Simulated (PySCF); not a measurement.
**LiAt: changing the method**

Starting from one script, swap the method and compare what comes out for LiAt.

The runs use PySCF 2.14.0; each script names its method and basis.

5 further runs of the same task are left out: 1 for a known fault of the program, 4 that didn't finish.

**1. The starting structure**

LiAt: 2 atoms, charge 0, spin multiplicity 1.

Bond lengths: Li1–At2 2.520 Å.

**2. The run that the others are compared with**

The input, input.py:

```python
from pyscf import gto, dft
from pyscf.geomopt.geometric_solver import optimize

mol = gto.M(
    atom='Li 0 0 0; At 0 0 2.52',
    basis='def2-svpd',
    ecp={'At': 'def2-svpd'},
    charge=0,
    spin=0,
    verbose=4,
)
mf = dft.RKS(mol, xc='pw91')
mf.kernel()
g = mf.nuc_grad_method()
g.grid_response = True
mol_eq = optimize(g.as_scanner(), maxsteps=30)
print('optimised geometry (angstrom)')
print(mol_eq.tostring('raw'))
print('orbital energies (hartree):', mf.mo_energy[..., max(0, mol.nelec[1]-3):mol.nelec[0]+3].round(4))
```

Run with:

```sh
$ OMP_NUM_THREADS=1 python input.py
```

Its log is not repeated here.

In short: at the starting geometry E(SCF) = -270.173854 Eh, 10 cycles, optimised bond 2.488 Å in 3 steps; the optimisation lowers the energy by 0.003 eV.

**3. Slater,**

Edit 1 changes functional: pw91 → slater,.

input.py: that of step 2 with these lines changed.

```diff
@@ -11,3 +11,3 @@
 )
-mf = dft.RKS(mol, xc='pw91')
+mf = dft.RKS(mol, xc='slater,')
 mf.kernel()
```

Run with:

```sh
$ OMP_NUM_THREADS=1 python input.py
```

Log:

```text
PySCF version 2.14.0

[INPUT] verbose = 4
[INPUT] num. atoms = 2
[INPUT] num. electrons = 28
[INPUT] charge = 0
[INPUT] spin (= nelec alpha-beta = 2S) = 0
[INPUT] symmetry False subgroup None
[INPUT] Mole.unit = angstrom
[INPUT] Symbol           X                Y                Z      unit          X                Y                Z       unit  Magmom
[INPUT]  1 Li     0.000000000000   0.000000000000   0.000000000000 AA    0.000000000000   0.000000000000   0.000000000000 Bohr   0.0
[INPUT]  2 At     0.000000000000   0.000000000000   2.520000000000 AA    0.000000000000   0.000000000000   4.762109833904 Bohr   0.0

nuclear repulsion = 15.7493217535714
number of shells = 19
number of NR pGTOs = 89
number of NR cGTOs = 47
basis = def2-svpd
ecp = {'At': 'def2-svpd'}

******** <class 'pyscf.dft.rks.RKS'> ********
method = RKS
initial guess = minao
damping factor = 0
level_shift factor = 0
DIIS = <class 'pyscf.scf.diis.CDIIS'>
diis_start_cycle = 1
diis_space = 8
diis_damp = 0
SCF conv_tol = 1e-09
SCF conv_tol_grad = None
SCF max_cycles = 50
direct_scf = True
direct_scf_tol = 1e-13
XC library pyscf.dft.libxc version 7.0.0
    S. Lehtola, C. Steigemann, M. J.T. Oliveira, and M. A.L. Marques.,  SoftwareX 7, 1–5 (2018)
XC functionals = slater,
    P. A. M. Dirac.,  Math. Proc. Cambridge Philos. Soc. 26, 376 (1930)
    F. Bloch.,  Z. Phys. 57, 545 (1929)
radial grids:
    Treutler-Ahlrichs [JCP 102, 346 (1995); DOI:10.1063/1.469408] (M4) radial grids

becke partition: Becke, JCP 88, 2547 (1988); DOI:10.1063/1.454033
pruning grids: <function nwchem_prune>
grids dens level: 3
symmetrized grids: False
atomic radii adjust function: <function treutler_atomic_radii_adjust>
small_rho_cutoff = 0
Set gradient conv threshold to 3.16228e-05
Initial guess from minao.
tot grids = 37736
init E= -235.668332585701
  HOMO = -1.07759509526929  LUMO = -0.474463737817731  gap/eV = 16.41204
cycle= 1 E= -266.314570883364  delta_E= -30.6  |g|= 2.56  |ddm|= 13.1
  HOMO = -0.00465603051453269  LUMO = 0.0349095600513474  gap/eV = 1.07663
cycle= 2 E= -262.332759073375  delta_E= 3.98  |g|= 3.26  |ddm|=  9.5
  HOMO = -0.444581566462473  LUMO = -0.118742156203977  gap/eV = 8.86654
cycle= 3 E= -267.569451642865  delta_E= -5.24  |g|= 0.608  |ddm|= 5.28
  HOMO = -0.13245712660215  LUMO = -0.0540083539012484  gap/eV = 2.13470
cycle= 4 E= -267.642187847122  delta_E= -0.0727  |g|= 0.544  |ddm|=  2.2
  HOMO = -0.139529509162864  LUMO = -0.0439234846519128  gap/eV = 2.60157
cycle= 5 E= -267.771262362078  delta_E= -0.129  |g|= 0.0756  |ddm|= 0.823
  HOMO = -0.152409974359924  LUMO = -0.0579972325402194  gap/eV = 2.56910
cycle= 6 E= -267.773352794479  delta_E= -0.00209  |g|= 0.0257  |ddm|= 0.181
  HOMO = -0.152612496361164  LUMO = -0.0569257274981698  gap/eV = 2.60377
cycle= 7 E= -267.773662624342  delta_E= -0.00031  |g|= 0.00309  |ddm|= 0.0357
  HOMO = -0.15311537936926  LUMO = -0.0567675925741744  gap/eV = 2.62176
cycle= 8 E= -267.773667783515  delta_E= -5.16e-06  |g|= 0.000194  |ddm|= 0.00618
  HOMO = -0.153129780214277  LUMO = -0.056758422735208  gap/eV = 2.62240
cycle= 9 E= -267.773667792524  delta_E= -9.01e-09  |g|= 5.23e-05  |ddm|= 0.000428
  HOMO = -0.153135149917477  LUMO = -0.056750645091137  gap/eV = 2.62276
cycle= 10 E= -267.77366779387  delta_E= -1.35e-09  |g|= 7.79e-07  |ddm|= 0.000101
  HOMO = -0.153135170168563  LUMO = -0.0567502875322718  gap/eV = 2.62277
cycle= 11 E= -267.77366779387  delta_E= -5.68e-14  |g|= 1.08e-07  |ddm|= 3.11e-06
  HOMO = -0.153135102359446  LUMO = -0.0567502554910444  gap/eV = 2.62277
Extra cycle  E= -267.77366779387  delta_E= 3.98e-13  |g|= 1.68e-07  |ddm|= 5.74e-07
converged SCF energy = -267.77366779387
Create scanner for <class 'pyscf.grad.rks.Gradients'>
Create scanner for <class 'pyscf.dft.rks.RKS'>
input.py

Current date and time:

#|     Arguments passed to driver run_optimizer():      |#
logIni                    <dir>
maxiter                   30
----------------------------------------------------------
Custom engine selected.
Bonds will be generated from interatomic distances less than 1.20 times sum of covalent radii
6 internal coordinates being used (instead of 6 Cartesians)
Internal coordinate system (atoms numbered from 1):
Distance 1-2
Translation-X 1-2
Translation-Y 1-2
Translation-Z 1-2
Rotation-A 1-2
Rotation-B 1-2
Rotation-C 1-2
> ===== Optimization Info: ====
> Job type: Energy minimization
> Maximum number of optimization cycles: 30
> Initial / maximum trust radius (Angstrom): 0.100 / 0.300
> Convergence Criteria:
> Will converge when all 5 criteria are reached:
>  |Delta-E| < 1.00e-06
>  RMS-Grad  < 3.00e-04
>  Max-Grad  < 4.50e-04
>  RMS-Disp  < 1.20e-03
>  Max-Disp  < 1.80e-03
> === End Optimization Info ===

Geometry optimization cycle 1
Cartesian coordinates (Angstrom)
 Atom        New coordinates             dX        dY        dZ
  Li   0.000000   0.000000   0.000000    0.000000  0.000000  0.000000
  At   0.000000   0.000000   2.520000    0.000000  0.000000  0.000000

WARN: Mole.unit (angstrom) is changed to Bohr

New geometry
   1 Li     0.000000000000   0.000000000000   0.000000000000 AA    0.000000000000   0.000000000000   0.000000000000 Bohr
   2 At     0.000000000000   0.000000000000   2.520000000000 AA    0.000000000000   0.000000000000   4.762109833904 Bohr

******** <class 'pyscf.scf.hf.RKS_Scanner'> ********
method = RKS_Scanner
initial guess = minao
damping factor = 0
level_shift factor = 0
DIIS = <class 'pyscf.scf.diis.CDIIS'>
diis_start_cycle = 1
diis_space = 8
diis_damp = 0
SCF conv_tol = 1e-09
SCF conv_tol_grad = None
SCF max_cycles = 50
direct_scf = True
direct_scf_tol = 1e-13
XC library pyscf.dft.libxc version 7.0.0
    S. Lehtola, C. Steigemann, M. J.T. Oliveira, and M. A.L. Marques.,  SoftwareX 7, 1–5 (2018)
XC functionals = slater,
    P. A. M. Dirac.,  Math. Proc. Cambridge Philos. Soc. 26, 376 (1930)
    F. Bloch.,  Z. Phys. 57, 545 (1929)
radial grids:
    Treutler-Ahlrichs [JCP 102, 346 (1995); DOI:10.1063/1.469408] (M4) radial grids

becke partition: Becke, JCP 88, 2547 (1988); DOI:10.1063/1.454033
pruning grids: <function nwchem_prune>
grids dens level: 3
symmetrized grids: False
atomic radii adjust function: <function treutler_atomic_radii_adjust>
small_rho_cutoff = 0
Set gradient conv threshold to 3.16228e-05
tot grids = 37736
init E= -267.77366779387
  HOMO = -0.153135169249859  LUMO = -0.0567502543995753  gap/eV = 2.62277
cycle= 1 E= -267.77366779387  delta_E= -3.98e-13  |g|= 2.71e-07  |ddm|= 8.45e-07
  HOMO = -0.153135073150252  LUMO = -0.0567502619294933  gap/eV = 2.62276
Extra cycle  E= -267.77366779387  delta_E= 1.14e-13  |g|= 4.44e-07  |ddm|= 1.33e-06
converged SCF energy = -267.77366779387

******** <class 'pyscf.grad.rhf.Gradients_Scanner'> for <class 'pyscf.scf.hf.RKS_Scanner'> ********
unit = Eh/Bohr
grid_response = True
--------------- RKS_Scanner gradients ---------------
         x                y                z
0 Li     0.0000000000     0.0000000000    -0.0009388586
1 At    -0.0000000000    -0.0000000000     0.0009388586
----------------------------------------------
cycle 1: E = -267.773667794  dE = -267.774  norm(grad) = 0.00132775
Step    0 : Gradient = 9.389e-04/9.389e-04 (rms/max) Energy = -267.7736677939
Hessian Eigenvalues: 5.00000e-02 5.00000e-02 5.00000e-02 ... 5.00000e-02 5.00000e-02 5.09765e-02

Geometry optimization cycle 2
Cartesian coordinates (Angstrom)
 Atom        New coordinates             dX        dY        dZ
  Li  -0.000000  -0.000000   0.004873   -0.000000 -0.000000  0.004873
  At   0.000000   0.000000   2.515127    0.000000  0.000000 -0.004873
New geometry
   1 Li    -0.000000000000  -0.000000000000   0.004873056541 AA   -0.000000000000  -0.000000000000   0.009208742253 Bohr
   2 At     0.000000000000   0.000000000000   2.515126943459 AA    0.000000000000   0.000000000000   4.752901091651 Bohr

******** <class 'pyscf.scf.hf.RKS_Scanner'> ********
method = RKS_Scanner
initial guess = minao
damping factor = 0
level_shift factor = 0
DIIS = <class 'pyscf.scf.diis.CDIIS'>
diis_start_cycle = 1
diis_space = 8
diis_damp = 0
SCF conv_tol = 1e-09
SCF conv_tol_grad = None
SCF max_cycles = 50
direct_scf = True
direct_scf_tol = 1e-13
XC library pyscf.dft.libxc version 7.0.0
    S. Lehtola, C. Steigemann, M. J.T. Oliveira, and M. A.L. Marques.,  SoftwareX 7, 1–5 (2018)
XC functionals = slater,
    P. A. M. Dirac.,  Math. Proc. Cambridge Philos. Soc. 26, 376 (1930)
    F. Bloch.,  Z. Phys. 57, 545 (1929)
radial grids:
    Treutler-Ahlrichs [JCP 102, 346 (1995); DOI:10.1063/1.469408] (M4) radial grids

becke partition: Becke, JCP 88, 2547 (1988); DOI:10.1063/1.454033
pruning grids: <function nwchem_prune>
grids dens level: 3
symmetrized grids: False
atomic radii adjust function: <function treutler_atomic_radii_adjust>
small_rho_cutoff = 0
Set gradient conv threshold to 3.16228e-05
tot grids = 37736
init E= -267.774111688692
  HOMO = -0.153141874625054  LUMO = -0.0563086728310846  gap/eV = 2.63497
cycle= 1 E= -267.773676954467  delta_E= 0.000435  |g|= 0.000629  |ddm|= 0.0085
  HOMO = -0.153451945255206  LUMO = -0.0565712442911508  gap/eV = 2.63626
cycle= 2 E= -267.773676831585  delta_E= 1.23e-07  |g|= 0.000801  |ddm|= 0.00213
  HOMO = -0.153477065797061  LUMO = -0.0565222183716054  gap/eV = 2.63828
cycle= 3 E= -267.773677120873  delta_E= -2.89e-07  |g|= 0.000123  |ddm|= 0.00132
  HOMO = -0.153443695102971  LUMO = -0.0565189240535346  gap/eV = 2.63746
cycle= 4 E= -267.773677128298  delta_E= -7.43e-09  |g|= 4.25e-05  |ddm|= 0.000327
  HOMO = -0.153447018899109  LUMO = -0.0565199019802236  gap/eV = 2.63752
cycle= 5 E= -267.77367712883  delta_E= -5.32e-10  |g|= 3.11e-06  |ddm|= 7.72e-05
  HOMO = -0.153447921385981  LUMO = -0.0565193170046081  gap/eV = 2.63756
Extra cycle  E= -267.773677128821  delta_E= 8.98e-12  |g|= 5.54e-06  |ddm|= 1.69e-05
converged SCF energy = -267.773677128821

******** <class 'pyscf.grad.rhf.Gradients_Scanner'> for <class 'pyscf.scf.hf.RKS_Scanner'> ********
unit = Eh/Bohr
grid_response = True
--------------- RKS_Scanner gradients ---------------
         x                y                z
0 Li    -0.0000000000    -0.0000000000    -0.0000578248
1 At     0.0000000000     0.0000000000     0.0000578248
----------------------------------------------
cycle 2: E = -267.773677129  dE = -9.33495e-06  norm(grad) = 8.17766e-05
Step    1 : Displace = 4.873e-03/4.873e-03 (rms/max) Trust = 1.000e-01 (=) Grad = 5.782e-05/5.782e-05 (rms/max) E (change) = -267.7736771288 (-9.335e-06) Quality = 1.080
Hessian Eigenvalues: 4.78368e-02 5.00000e-02 5.00000e-02 ... 5.00000e-02 5.00000e-02 5.00000e-02

Geometry optimization cycle 3
Cartesian coordinates (Angstrom)
 Atom        New coordinates             dX        dY        dZ
  Li  -0.000000   0.000000   0.005193    0.000000  0.000000  0.000320
  At   0.000000  -0.000000   2.514807   -0.000000 -0.000000 -0.000320
New geometry
   1 Li    -0.000000000000   0.000000000000   0.005192889372 AA   -0.000000000000   0.000000000000   0.009813138707 Bohr
   2 At     0.000000000000  -0.000000000000   2.514807110629 AA    0.000000000000  -0.000000000000   4.752296695197 Bohr

******** <class 'pyscf.scf.hf.RKS_Scanner'> ********
method = RKS_Scanner
initial guess = minao
damping factor = 0
level_shift factor = 0
DIIS = <class 'pyscf.scf.diis.CDIIS'>
diis_start_cycle = 1
diis_space = 8
diis_damp = 0
SCF conv_tol = 1e-09
SCF conv_tol_grad = None
SCF max_cycles = 50
direct_scf = True
direct_scf_tol = 1e-13
XC library pyscf.dft.libxc version 7.0.0
    S. Lehtola, C. Steigemann, M. J.T. Oliveira, and M. A.L. Marques.,  SoftwareX 7, 1–5 (2018)
XC functionals = slater,
    P. A. M. Dirac.,  Math. Proc. Cambridge Philos. Soc. 26, 376 (1930)
    F. Bloch.,  Z. Phys. 57, 545 (1929)
radial grids:
    Treutler-Ahlrichs [JCP 102, 346 (1995); DOI:10.1063/1.469408] (M4) radial grids

becke partition: Becke, JCP 88, 2547 (1988); DOI:10.1063/1.454033
pruning grids: <function nwchem_prune>
grids dens level: 3
symmetrized grids: False
atomic radii adjust function: <function treutler_atomic_radii_adjust>
small_rho_cutoff = 0
Set gradient conv threshold to 3.16228e-05
tot grids = 37736
init E= -267.773706455234
  HOMO = -0.153446596791485  LUMO = -0.0564906954386322  gap/eV = 2.63830
cycle= 1 E= -267.77367716974  delta_E= 2.93e-05  |g|= 3.47e-05  |ddm|= 0.000555
  HOMO = -0.153469823270886  LUMO = -0.0565073575831327  gap/eV = 2.63848
cycle= 2 E= -267.77367716957  delta_E= 1.7e-10  |g|= 3.98e-05  |ddm|= 0.000119
  HOMO = -0.153469417690167  LUMO = -0.0565044699864261  gap/eV = 2.63855
cycle= 3 E= -267.77367717027  delta_E= -7e-10  |g|= 7.02e-06  |ddm|= 6.32e-05
  HOMO = -0.153466126874491  LUMO = -0.0565046453657159  gap/eV = 2.63846
Extra cycle  E= -267.773677170223  delta_E= 4.69e-11  |g|= 1.27e-05  |ddm|= 3.84e-05
converged SCF energy = -267.773677170223

******** <class 'pyscf.grad.rhf.Gradients_Scanner'> for <class 'pyscf.scf.hf.RKS_Scanner'> ********
unit = Eh/Bohr
grid_response = True
--------------- RKS_Scanner gradients ---------------
         x                y                z
0 Li     0.0000000000    -0.0000000000     0.0000012197
1 At    -0.0000000000     0.0000000000    -0.0000012197
----------------------------------------------
cycle 3: E = -267.77367717  dE = -4.14024e-08  norm(grad) = 1.72494e-06
Step    2 : Displace = 3.198e-04/3.198e-04 (rms/max) Trust = 1.414e-01 (+) Grad = 1.220e-06/1.220e-06 (rms/max) E (change) = -267.7736771702 (-4.140e-08) Quality = 1.185
Hessian Eigenvalues: 4.78368e-02 5.00000e-02 5.00000e-02 ... 5.00000e-02 5.00000e-02 5.00000e-02
Converged! =D

    #| If this code has benefited your research, please support us by citing: |#
    #| Wang, L.-P.; Song, C.C. (2016) "Geometry optimization made simple with |#
    #| translation and rotation coordinates", J. Chem, Phys. 144, 214108.     |#
    #|                                     |#
optimised geometry (angstrom)
Li         -0.00000000        0.00000000        0.00519289
At          0.00000000       -0.00000000        2.51480711
orbital energies (hartree): [-0.182  -0.1531 -0.1531 -0.0568 -0.004  -0.004 ]
```

It took 5.6 s on 1 thread of Arm Neoverse V1, shared host.

The functional (slater,) was meant as a poor choice, so the numbers below may not describe LiAt as the base run means it. Result: at the starting geometry E(SCF) = -267.773668 Eh, 11 cycles, optimised bond 2.510 Å in 3 steps; the optimisation lowers the energy by 0.000 eV.

Step by step:

| step | energy from step 1 (hartree) |
| --- | --- |
| 1 | 0.000000 |
| 2 | -0.000009 |
| 3 | -0.000009 |

The bond:

```
   bond  before (Å)  after (Å)  change (Å)
Li1–At2       2.520      2.510      -0.010
```

**4. Stability test**

Edit 2 changes step after the SCF: optimize → stability.

The input, input.py:

```python
from pyscf import gto, dft

mol = gto.M(
    atom='Li 0 0 0; At 0 0 2.52',
    basis='def2-svpd',
    ecp={'At': 'def2-svpd'},
    charge=0,
    spin=0,
    verbose=4,
)
mf = dft.RKS(mol, xc='pw91')
mf.kernel()
mf.stability(internal=True, external=True)
mf.dip_moment()
print('orbital energies (hartree):', mf.mo_energy[..., max(0, mol.nelec[1]-3):mol.nelec[0]+3].round(4))
```

Run with:

```sh
$ OMP_NUM_THREADS=1 python input.py
```

Log, shortened:

```text
[lines on the frontier levels of each cycle are left out]
[... 36 set-up lines left out, the same as in an earlier log ...]
XC functionals = pw91
    J. P. Perdew. In P. Ziesche and H. Eschrig, editors, Proceedings of the 75. WE-Heraeus-Seminar and 21st Annual International Symposium on Electronic Structure of Solids, 11. Berlin, 1991. Akademie Verlag.
    J. P. Perdew, J. A. Chevary, S. H. Vosko, K. A. Jackson, M. R. Pederson, D. J. Singh, and C. Fiolhais.,  Phys. Rev. B 46, 6671 (1992)
    J. P. Perdew, J. A. Chevary, S. H. Vosko, K. A. Jackson, M. R. Pederson, D. J. Singh, and C. Fiolhais.,  Phys. Rev. B 48, 4978 (1993)
    J. P. Perdew. In P. Ziesche and H. Eschrig, editors, Proceedings of the 75. WE-Heraeus-Seminar and 21st Annual International Symposium on Electronic Structure of Solids, 11. Berlin, 1991. Akademie Verlag.
    J. P. Perdew, J. A. Chevary, S. H. Vosko, K. A. Jackson, M. R. Pederson, D. J. Singh, and C. Fiolhais.,  Phys. Rev. B 46, 6671 (1992)
    J. P. Perdew, J. A. Chevary, S. H. Vosko, K. A. Jackson, M. R. Pederson, D. J. Singh, and C. Fiolhais.,  Phys. Rev. B 48, 4978 (1993)
[... 12 set-up lines left out, the same as in an earlier log ...]
init E= -237.924749306639
cycle= 1 E= -268.7762813277  delta_E= -30.9  |g|= 2.46  |ddm|= 13.1
cycle= 2 E= -265.1274176486  delta_E= 3.65  |g|= 3.22  |ddm|= 9.28
cycle= 3 E= -269.992843760519  delta_E= -4.87  |g|= 0.56  |ddm|= 4.89
cycle= 4 E= -270.064644634478  delta_E= -0.0718  |g|= 0.496  |ddm|= 1.96
cycle= 5 E= -270.172675980212  delta_E= -0.108  |g|= 0.057  |ddm|= 0.73
cycle= 6 E= -270.173731581576  delta_E= -0.00106  |g|= 0.016  |ddm|= 0.141
cycle= 7 E= -270.173853473408  delta_E= -0.000122  |g|= 0.000826  |ddm|= 0.0254
cycle= 8 E= -270.173853794677  delta_E= -3.21e-07  |g|= 4.85e-05  |ddm|= 0.00224
cycle= 9 E= -270.173853796324  delta_E= -1.65e-09  |g|= 9.49e-06  |ddm|= 0.000171
cycle= 10 E= -270.173853796376  delta_E= -5.17e-11  |g|= 1.09e-06  |ddm|= 2.96e-05
Extra cycle  E= -270.173853796375  delta_E= 5.12e-13  |g|= 1.84e-06  |ddm|= 5.83e-06
converged SCF energy = -270.173853796375
rhf_internal: lowest eigs of H = [0.45637558 0.54915368 0.64241092]
<class 'pyscf.dft.rks.RKS'> wavefunction is stable in the internal stability analysis

WARN: QR decomposition removed 1 vectors.

rhf_real2complex: lowest eigs of H = [0.10091709 0.10091709 0.13101535]
<class 'pyscf.dft.rks.RKS'> wavefunction is stable in the real -> complex stability analysis
rhf_external: lowest eigs of H = [0.09741679 0.09741706 0.12062352]
<class 'pyscf.dft.rks.RKS'> wavefunction is stable in the RHF/RKS -> UHF/UKS stability analysis
Dipole moment(X, Y, Z, Debye): -0.00000,  0.00000, -7.03262
orbital energies (hartree): [-0.217  -0.1869 -0.1869 -0.086  -0.0254 -0.0254]
```

It took 13 s on 1 thread of Arm Neoverse V1, shared host.

Result: E(SCF) = -270.173854 Eh (no change), 10 cycles, μ = 7.03 D, internal stable; real -> complex stable; RHF/RKS -> UHF/UKS stable.

The bond length is a typed value, not an optimised one.

[end of part 1 of 2]
